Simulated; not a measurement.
# SiGeO4: further runs on a relaxed guess

This session takes a relaxed cell of SiGeO4 and sets out to see whether it has a gap, which orbitals make up the states near it and how charge is shared and get the carriers' masses.

Program: an electronic-structure code. Level of theory: DFT PBE, scalar-relativistic, plane waves, PAW. These are calculated values, not measurements.

## 1. The starting structure

Symmetry: P-3m1, No. 164, trigonal system. Conventional cell: a = 5.441 Å, b = 5.441 Å, c = 8.999 Å, α = 90.00°, β = 90.00°, γ = 120.00°. Si (site symmetry 3m) is surrounded by 4 O at 1.62 to 1.65 Å. Ge (site symmetry 3m) has 4 O at 1.71 to 1.73 Å as nearest neighbours. O (site symmetry 2/m) has 2 Si at 1.65 Å as nearest neighbours. O (site symmetry 2/m) is surrounded by 2 Ge at 1.71 Å. O (site symmetry 3m) has 1 Si at 1.62 Å and 1 Ge at 1.73 Å as nearest neighbours.

Coordinates:

```xyz
12
Lattice="5.4408 0.0000 0.0000 -2.7204 4.7119 0.0000 0.0000 0.0000 8.9993" Properties=species:S:1:pos:R:3 pbc="T T T"
Si    2.7204    1.5706    8.5091
Si    0.0000    3.1412    0.4902
Ge    0.0000    3.1412    3.8357
Ge    2.7204    1.5706    5.1636
O    -1.3602    2.3559    0.0000
O     2.7204    0.0000    4.4997
O     1.3602    2.3559    4.4997
O     1.3602    2.3559    0.0000
O     2.7204    1.5706    6.8913
O     0.0000    3.1412    2.1080
O    -1.3602    2.3559    4.4997
O     2.7204    0.0000    0.0000
```

The cell was relaxed beforehand at this level, from a generated guess; it needn't be the stable form of this composition. At a tolerance of 0.02 Å it has space group P-3m1 (No. 164); it has 19.23 Å³/atom, an uncorrected energy of -2.08 eV/atom over the elements.

## 2. Bands, states and charges

input.yaml reads:

```yaml
crystal:
  lattice:
    - [5.4408018816, 0.0, 0.0]
    - [-2.7204009408, 4.7118726464, 0.0]
    - [0.0, 0.0, 8.9993221117]
  atoms:
    - { symbol: Si, position: [0.6666666667, 0.3333333333, 0.9455245335] }
    - { symbol: Si, position: [0.3333333333, 0.6666666667, 0.0544754665] }
    - { symbol: Ge, position: [0.3333333333, 0.6666666667, 0.4262200457] }
    - { symbol: Ge, position: [0.6666666667, 0.3333333333, 0.5737799543] }
    - { symbol: O, position: [0.0, 0.5, 0.0] }
    - { symbol: O, position: [0.5, 0.0, 0.5] }
    - { symbol: O, position: [0.5, 0.5, 0.5] }
    - { symbol: O, position: [0.5, 0.5, 0.0] }
    - { symbol: O, position: [0.6666666667, 0.3333333333, 0.7657598238] }
    - { symbol: O, position: [0.3333333333, 0.6666666667, 0.2342401762] }
    - { symbol: O, position: [0.0, 0.5, 0.5] }
    - { symbol: O, position: [0.5, 0.0, 0.0] }
basis:
  ecutwfc: 420
kpoints:
  mp_grid: { grid: [6, 6, 4] }
  band_path:
    path:
      - [[0.0, 0.0, 0.0], [0.5, 0.0, 0.0], [0.33333333, 0.33333333, 0.0], [0.0, 0.0, 0.0], [0.0, 0.0, 0.5], [0.5, 0.0, 0.5], [0.33333333, 0.33333333, 0.5], [0.0, 0.0, 0.5]]
      - [[0.5, 0.0, 0.5], [0.5, 0.0, 0.0]]
      - [[0.33333333, 0.33333333, 0.5], [0.33333333, 0.33333333, 0.0]]
    npoints: 10
hamiltonian:
  xc: pbe
scf:
  occupations: { method: gaussian, width: 0.02 }
  n_extra_bands: 30
output:
  forces: true
  stress: true
  eigenvalues: true
  populations: true
  dos: { projected: true, de: 0.02, nscf_kmesh: { grid: [9, 9, 6] } }
  bader: false
  write_density: true
  write_potential: true
  elf: true
  volumetric_format: npy
```

Command:

```console
dft run input.yaml --threads 1 --pin off --max-ram 2560MiB --backend cpu --events-out ev --progress --plain --runs-dir out
```

What it wrote:

```text
Warning: RAYON_NUM_THREADS=1 ignored (pool sized by the plan → 1); use --threads N
scf.n_extra_bands = 30 over 42 filled bands (N_el = 84.0): the run solves 72 bands
Engine: dft, x86_64-unknown-linux-gnu
Pseudopotentials: kind: paw
Pseudopotential: Si, paw, valence charge 4, recommended cutoff 420 eV (normal), Si.paw
Pseudopotential: Ge, paw, valence charge 14, recommended cutoff 420 eV (normal), Ge.paw
Pseudopotential: O, paw, valence charge 6, recommended cutoff 420 eV (normal), O.paw
Functional definition: PBE
  parameter kappa = 0.804
  parameter beta = 0.06672455060314922
  exchange = pbe_x(kappa = kappa, mu = beta*pi^2/3)
  correlation = pbe_c(beta = beta)
Crystal: 12 atoms, lattice volume = 230.710 Å³
Basis set: ecut = 420 eV, 4501 PW (Γ), exchange–correlation on 80×80×128 points (8 copies of the dense FFT grid, shifted against one another)
Bands: 72, of which v1, the nominal top of the filled ones, is band 42 counted from 1 (41 counted from 0)
Symmetry: 12 space group operations
Space group: P-3m1 (ITA 164), of the structure as read, at distance tolerance 6.1e-5 Å
k-points: 24 of 144
Non-local potential: Si, projectors of the file, l = 0: 2, l = 1: 2, l = 2: 2
Non-local potential: Ge, projectors of the file, l = 0: 2, l = 1: 2, l = 2: 3, l = 3: 1
Non-local potential: O, projectors of the file, l = 0: 2, l = 1: 2, l = 2: 1
PAW form: soft (Blöchl's): semilocal exchange-correlation on the pseudo side does not see the compensation charge
PAW one-centre angular grid: Si, 110 points (default); XC on 64 Gauss nodes
PAW one-centre angular grid: Ge, 590 points (default); XC on 64 Gauss nodes
PAW one-centre angular grid: O, 110 points (default); XC on 64 Gauss nodes
Initial density: superposition of atomic densities (neutral atoms: chi_scale 0, normalization atom), corrected by the library's trained network
Initial wavefunctions: pseudopotential atomic-orbital guess
Functional: x = pbe(κ = 0.804, μ = 0.2195149727645171), c = pbe(β = 0.06672455060314922)
SCF iter   1: F=—  HF=-14406.283851 eV  |F-HF|=—  |Δ(HF+E_count)|=         —  Δρ=1.77e-3  dr2=4.28e-3  ethr=1.77e-3  ⟨swp⟩=6.0  Hψ=7999  notcnv=0  defer=235
preconditioner: auto → Resta (q_TF=auto, 2.305 Å⁻¹)  ε∞=2.0  [insulator: Δε(μ)=3.582 eV  Ē_g=21.990 eV  σ=0.020 eV  W_gap=1.00  n_scr=36 (ndim 8)  ℏωp=22.4 eV  f_vac=0.380  D(μ)=0.00/eV (n_scr^D=0)  ε∞_Penn≈2.0]
SCF iter   2: F=—  HF=-14406.286788 eV  |F-HF|=—  |Δ(HF+E_count)|=   2.94e-3  Δρ=6.17e-4  dr2=4.40e-4  ethr=5.09e-6  ⟨swp⟩=2.8  Hψ=3190  notcnv=0  defer=579
SCF iter   3: F=—  HF=-14406.287056 eV  |F-HF|=—  |Δ(HF+E_count)|=   2.69e-4  Δρ=2.96e-4  dr2=1.33e-4  ethr=5.24e-7  ⟨swp⟩=2.0  Hψ=1892  notcnv=0  defer=579
SCF iter   4: F=—  HF=-14406.287147 eV  |F-HF|=—  |Δ(HF+E_count)|=   9.13e-5  Δρ=7.31e-5  dr2=1.26e-5  ethr=1.59e-7  ⟨swp⟩=2.0  Hψ=1883  notcnv=0  defer=579
SCF iter   5: F=—  HF=-14406.286733 eV  |F-HF|=—  |Δ(HF+E_count)|=   4.15e-4  Δρ=2.66e-5  dr2=1.95e-6  ethr=1.50e-8  ⟨swp⟩=2.0  Hψ=1877  notcnv=0  defer=579
SCF iter   6: F=—  HF=-14406.286732 eV  |F-HF|=—  |Δ(HF+E_count)|=   3.11e-7  Δρ=1.62e-5  dr2=4.98e-7  ethr=2.32e-9  ⟨swp⟩=2.0  Hψ=2145  notcnv=0  defer=579
SCF iter   7: F=-14406.286732 eV  HF=-14406.286732 eV  |F-HF|=1.90e-8  |Δ(HF+E_count)|=   2.12e-7  Δρ=3.84e-6  dr2=3.06e-8  ethr=1.19e-10  ⟨swp⟩=17.5  Hψ=15095  notcnv=0
SCF 1 converged in 7 iterations: F = -14406.286732 eV  dr2 = 3.06e-8
NSCF: frozen V_eff on 93 k-points
NSCF: frozen V_eff on 62 k-points
WARN: The input density's exchange-correlation potential varies sharply where the density is thin. Do not read a vacuum level from v_tot or v_xc, or from such a field of the output density. On a cell that repeats whose density bears no net charge and no dipole along the vacuum's axis use v_es (v_loc + v_h of the components); under efield.dipole_correction with no amplitude use v_es + v_field, which holds any external_charges[].barrier, or the levels of the report's work_function block, which leave it out; under a non-zero efield.amplitude the vacuum is tilted and has no level; on a cell that repeats and bears such a dipole with no correction it is tilted too, and efield.dipole_correction with no amplitude gives each side of its ramp a level where efield: is served; in a cell that repeats whose density bears a net charge (total_charge, or a fill off its count) it is curved and has none; of a slab under crystal.periodic whose density bears no net charge use v_es, which has a level on each side, short of where the two are joined; of another it falls or rises all the way out and has none; of a slab beside external_charges read slab_vacuum_level instead, which it has where they leave it neutral. The grid or the basis barely resolves most such structure, and the values can differ between equally converged runs; as a rule a tighter scf.convergence.dr2_threshold does not remove it. Where the density itself ripples (under the LDA too) a higher basis.ecutwfc lessens it. The files hold the spikes' plane waves up to the density's cutoff. Files: v_tot and the like, and their columns of v_z.tsv (output.write_potential); v_xc and the like, and their columns of v_comp_z.tsv (output.write_potential_components); where files of the output density stand in their place, no point of their own thin density is over the threshold below, and this is of outcome.potential() and, of a run that writes arrays (npy), the arrays of these names. Measured: with its Gaussian average of σ = 0.25 Å subtracted twice, the exchange-correlation potential is over 0.1 eV at 1232 of the grid points where the equally averaged density (valence and model cores) is under 1e-3 e/Å³, and 2.29 eV at the most among them, at an averaged density of 5.1e-4 e/Å³. See output.write_potential in the manual, Limitations
SCF converged after 7 iterations
Free energy (F): -14406.286732 eV
Harris-Foulkes:  -14406.286732 eV  (|F-HF|=1.90e-8)
Internal energy: -14406.286732 eV  (E = F + TS)
E sigma→0 (E₀):  -14406.286732 eV
Fermi energy:    1.992224 eV
--- Per-component energies (eV) ---
  E_band       = -891.341530
  E_kinetic    = 1726.085630
  E_local      = -12857.294525  (includes V_loc(G=0)·N_el)
  E_nonlocal   = 1287.061312
  E_hartree    = 5437.052380
  E_xc         = -846.954920
  E_vxc        = -970.483116  (∫ρ·V_xc dr)
  E_paw        = -6353.307181  (= ΣΔE_a)
  E_vpaw       = -950.838855  (= ΣTr[D̂ρ^β])
  E_aug_tail   = 0.021250  (compensation charges beyond the density's cutoff)
  E_ewald      = -2798.950679
  E_smearing   = -0.000000  (= −TS)
  E_closure    = -0.000000  (closes the sum)
  Σ components = -14406.286732   (vs F -14406.286732, Δ=0.00e0)
--- Forces (eV/Å), atoms counted from 1 ---
  atom   1  Si     0.00000000     0.00000000     0.00070378
  atom   2  Si     0.00000000    -0.00000000    -0.00070378
  atom   3  Ge     0.00000000    -0.00000000     0.00089964
  atom   4  Ge     0.00000000     0.00000000    -0.00089964
  atom   5  O     -0.00000000     0.00000000     0.00000000
  atom   6  O     -0.00000000     0.00000000     0.00000000
  atom   7  O      0.00000000    -0.00000000     0.00000000
  atom   8  O     -0.00000000    -0.00000000    -0.00000000
  atom   9  O      0.00000000     0.00000000    -0.00277721
  atom  10  O     -0.00000000    -0.00000000     0.00277721
  atom  11  O     -0.00000000     0.00000000     0.00000000
  atom  12  O      0.00000000     0.00000000    -0.00000000
  max |Σ_I F_I| component: 9.25e-18 eV/Å
--- Stress (GPa, compression-positive) ---
        0.029446       0.000000      -0.000000
        0.000000       0.029446      -0.000000
       -0.000000      -0.000000       0.035590
  P = ⅓ Tr σ = 0.0315 GPa (0.315 kbar)
--- Band table (eV; the first three rows and the last of 24) ---
  k-point 0: bands = ["-23.5501", "-23.5501", "-23.3786", "-23.3486", "-23.3052", "-23.3052", "-23.1050", "-23.1050", "-23.0775", "-23.0775", "-19.0277", "-18.5503", "-17.6191", "-17.3012", "-17.3012", "-16.9074", "-16.2138", "-16.2138", "-10.2442", "-8.8913", "-6.4499", "-5.7258", "-5.7258", "-5.5583", "-4.9571", "-4.9571", "-2.6240", "-2.2581", "-2.2581", "-1.8738", "-1.8738", "-1.6991", "-1.6991", "-1.4402", "-1.3251", "-1.3251", "-0.4397", "-0.4397", "-0.1425", "-0.0203", "-0.0203", "0.1857", "3.7986", "5.8798", "7.2461", "7.6280", "8.2533", "8.2928", "8.2928", "9.0930", "9.5324", "9.5324", "9.8308", "10.7830", "11.2540", "11.5627", "11.5627", "11.5794", "11.5794", "12.1865", "12.1865", "12.4612", "12.8823", "13.7016", "14.0393", "14.0393", "14.5411", "14.5411", "15.3850", "15.3850", "15.5624", "15.9797"]
  k-point 1: bands = ["-23.5501", "-23.5501", "-23.3785", "-23.3487", "-23.3052", "-23.3052", "-23.1050", "-23.1050", "-23.0775", "-23.0775", "-18.9885", "-18.6374", "-17.4886", "-17.3012", "-17.3012", "-16.9962", "-16.2138", "-16.2138", "-10.1188", "-9.0944", "-6.2720", "-5.7173", "-5.7173", "-5.6407", "-4.9704", "-4.9704", "-2.5216", "-2.2692", "-2.2692", "-1.9142", "-1.9142", "-1.6557", "-1.6557", "-1.6033", "-1.2706", "-1.2706", "-0.4195", "-0.4195", "-0.1426", "-0.0902", "-0.0902", "0.1856", "3.9750", "5.7368", "7.1952", "7.5839", "8.4278", "8.4278", "8.5737", "9.1101", "9.3852", "9.3852", "9.5261", "10.4705", "11.4634", "11.4634", "11.5973", "11.5973", "11.6055", "12.3844", "12.3844", "12.5491", "13.0765", "13.6729", "13.6933", "13.6933", "14.6943", "14.6943", "15.0087", "15.2094", "15.5341", "15.5341"]
  k-point 2: bands = ["-23.5501", "-23.5501", "-23.3783", "-23.3489", "-23.3052", "-23.3052", "-23.1050", "-23.1050", "-23.0775", "-23.0775", "-18.9249", "-18.7416", "-17.3012", "-17.3012", "-17.2525", "-17.1978", "-16.2138", "-16.2138", "-9.9288", "-9.3535", "-6.0215", "-5.8051", "-5.7084", "-5.7084", "-4.9840", "-4.9840", "-2.3668", "-2.2804", "-2.2804", "-1.9394", "-1.9394", "-1.8175", "-1.6309", "-1.6309", "-1.2097", "-1.2097", "-0.3816", "-0.3816", "-0.1817", "-0.1817", "-0.1425", "0.1858", "4.1841", "5.5458", "7.2089", "7.5719", "8.6280", "8.6280", "8.6777", "9.1707", "9.1707", "9.2558", "9.4703", "10.0042", "11.4326", "11.4326", "11.5720", "11.5720", "11.9061", "12.6151", "12.6151", "12.6387", "13.3296", "13.3758", "13.3758", "13.5656", "14.7059", "14.7591", "14.7831", "14.7831", "15.6649", "15.6649"]
  k-point 23: bands = ["-23.5522", "-23.4639", "-23.4639", "-23.3356", "-23.3356", "-23.3014", "-23.0935", "-23.0912", "-23.0912", "-23.0893", "-18.4121", "-18.4121", "-17.7746", "-17.7746", "-17.3126", "-16.8517", "-16.8517", "-16.2365", "-8.3390", "-8.3390", "-7.0486", "-7.0486", "-5.4232", "-5.1408", "-5.1408", "-4.5720", "-2.7607", "-2.4851", "-2.4851", "-2.3244", "-1.7776", "-1.7277", "-1.7277", "-1.3672", "-1.3672", "-1.3588", "-0.8853", "-0.8853", "-0.5446", "-0.5446", "-0.4331", "-0.3928", "6.2808", "6.2808", "8.0916", "8.1755", "8.3557", "8.3557", "9.6092", "9.7433", "10.0372", "10.0372", "10.3487", "10.3487", "11.1731", "11.1731", "11.4834", "11.4834", "11.9432", "11.9432", "12.2773", "12.4544", "12.9810", "12.9810", "13.0901", "13.6410", "14.9095", "14.9095", "15.1965", "15.5020", "15.5020", "15.6128"]
--- Löwdin populations: 12 sites ---
  site symbol       q [e]
     0     Si      2.1970
     1     Si      2.1970
     2     Ge     12.2980
     3     Ge     12.2980
     4      O      6.7933
     5      O      6.7878
     6      O      6.7878
     7      O      6.7933
     8      O      6.7878
     9      O      6.7878
    10      O      6.7878
    11      O      6.7933
  spilling = 0.008228 (of n_electrons = 84.000000)
```

Wall time 99 s (1 thread of Intel Xeon at 2.70GHz, shared host); peak memory 1.1 GiB.

By site:

| atom | Löwdin electrons |
| --- | --- |
| Si1 | 2.20 |
| Si2 | 2.20 |
| Ge3 | 12.30 |
| Ge4 | 12.30 |
| O5 | 6.79 |
| O6 | 6.79 |
| O7 | 6.79 |
| O8 | 6.79 |
| O9 | 6.79 |
| O10 | 6.79 |
| O11 | 6.79 |
| O12 | 6.79 |

The Löwdin counts miss 0.69 of the 84 electrons, which the atomic orbitals do not span, so they are no charges.

From bands.tsv, the levels nearest the gap at the path's corners, in eV from the valence-band top:

```
point  band 39  band 40  band 41  band 42  band 43  band 44  band 45  band 46
    Γ    -0.33    -0.21    -0.21     0.00     3.61     5.69     7.06     7.44
    M    -0.93    -0.91    -0.46    -0.17     5.36     6.78     7.43     7.99
    K    -0.86    -0.81    -0.81    -0.36     6.22     6.22     7.73     8.30
    Γ    -0.33    -0.21    -0.21     0.00     3.61     5.69     7.06     7.44
    A    -0.37    -0.37    -0.33     0.00     4.00     5.36     7.02     7.39
    L    -0.81    -0.80    -0.48    -0.25     5.41     6.42     7.45     7.68
    H    -0.73    -0.73    -0.62    -0.58     6.09     6.09     7.91     7.99
    A    -0.37    -0.37    -0.33     0.00     4.00     5.36     7.02     7.39
    L    -0.81    -0.80    -0.48    -0.25     5.41     6.42     7.45     7.68
    M    -0.93    -0.91    -0.46    -0.17     5.36     6.78     7.43     7.99
    H    -0.73    -0.73    -0.62    -0.58     6.09     6.09     7.91     7.99
    K    -0.86    -0.81    -0.81    -0.36     6.22     6.22     7.73     8.30
```

Highest filled and lowest empty level along the path:

```
distance (1/Å)  highest filled (eV)  lowest empty (eV)
          0.00                 0.00               3.61
          0.27                -0.13               4.15
          0.53                -0.17               5.13
          0.74                -0.19               5.41
          0.90                -0.31               5.72
          1.05                -0.36               6.22
          1.36                -0.29               4.94
          1.67                -0.06               3.81
          1.89                 0.00               3.64
          2.03                 0.00               3.85
          2.17                 0.00               4.00
          2.44                -0.14               4.46
          2.70                -0.24               5.24
          2.91                -0.28               5.44
          3.07                -0.47               5.71
          3.22                -0.58               6.09
          3.53                -0.40               5.11
          3.84                -0.06               4.17
          4.03                -0.25               5.40
          4.17                -0.21               5.38
          4.31                -0.17               5.36
          4.41                -0.52               6.11
          4.55                -0.41               6.18
          4.69                -0.36               6.22
```

Counts of states by energy window (eV from the valence-band top), total and by projection:

| from | to | total | Si 3p | Ge 4p | O 2p |
| --- | --- | --- | --- | --- | --- |
| -8 | -7 | 1.50 | 0.09 | 0.07 | 1.01 |
| -7 | -6 | 2.41 | 0.22 | 0.12 | 1.71 |
| -6 | -5 | 6.58 | 0.74 | 0.68 | 5.05 |
| -5 | -4 | 1.53 | 0.00 | 0.35 | 1.15 |
| -4 | -3 | 0.06 | 0.01 | 0.00 | 0.05 |
| -3 | -2 | 10.41 | 0.52 | 0.23 | 9.23 |
| -2 | -1 | 11.32 | 0.14 | 0.29 | 10.56 |
| -1 | 0 | 10.19 | 0.04 | 0.08 | 9.94 |
| 0 | 1 | 0.03 | 0.00 | 0.00 | 0.03 |
| 1 | 2 | 0.00 | 0.00 | 0.00 | 0.00 |
| 2 | 3 | 0.00 | 0.00 | 0.00 | 0.00 |
| 3 | 4 | 0.09 | 0.00 | 0.00 | 0.01 |
| 4 | 5 | 0.78 | 0.02 | 0.06 | 0.09 |
| 5 | 6 | 1.40 | 0.07 | 0.19 | 0.17 |
| 6 | 7 | 1.73 | 0.20 | 0.28 | 0.20 |
| 7 | 8 | 4.26 | 0.84 | 0.84 | 0.40 |
| 8 | 9 | 5.44 | 1.13 | 1.40 | 0.43 |

Below -8 eV lie 40 or so more states.

Density in a lattice plane of the grid's cell (edges 5.44 and 9.00 Å, at 0.333 of the third edge), which holds Si and Ge and O.

Ten even steps from ' ' (0.00 e/Å³) to '@' (26.75 e/Å³):
```
                            
                            
                            
                  ....      
                  ::::      
                            
                            
                ..%%++      
                ..@@++      
                            
                            
                            
                            
                            
                            
                            
                            
                            
                            
                            
```
Columns run along the first of these edges and rows up along the second, over one cell in 14 and 20 even steps from the bottom left corner. Atoms in the plane (fractional): Si at (0.67, 0.95), Ge at (0.67, 0.57), O at (0.67, 0.77).

ELF in the same plane.

Ten even steps from '0' (0.00) to '9' (0.83):
```
74016887221488
42003432222234
00000003899620
00000028978961
00000048957972
00000015899840
00000001333210
42003432100224
74016874100258
85017996312379
74015886211378
41002553100145
00000111000011
00000000000000
01220000000000
00110000000000
00000011000011
41002453101245
74016886412578
85017998411689
```
Columns run along the first of these edges and rows up along the second, over one cell in 14 and 20 even steps from the bottom left corner. Atoms in the plane (fractional): Si at (0.67, 0.95), Ge at (0.67, 0.57), O at (0.67, 0.77).

Both are smooth fields of the valence electrons: close to the nuclei they are not physical.

The highest ELF values outside the cores: 0.84 beside O, off the lines to its neighbours, 0.6 Å from O; 0.84 in the shell around O, 0.6 Å from O; 0.84 on the O–Si line, 0.7 Å from O.

(Part 1 of 2 ends here.)
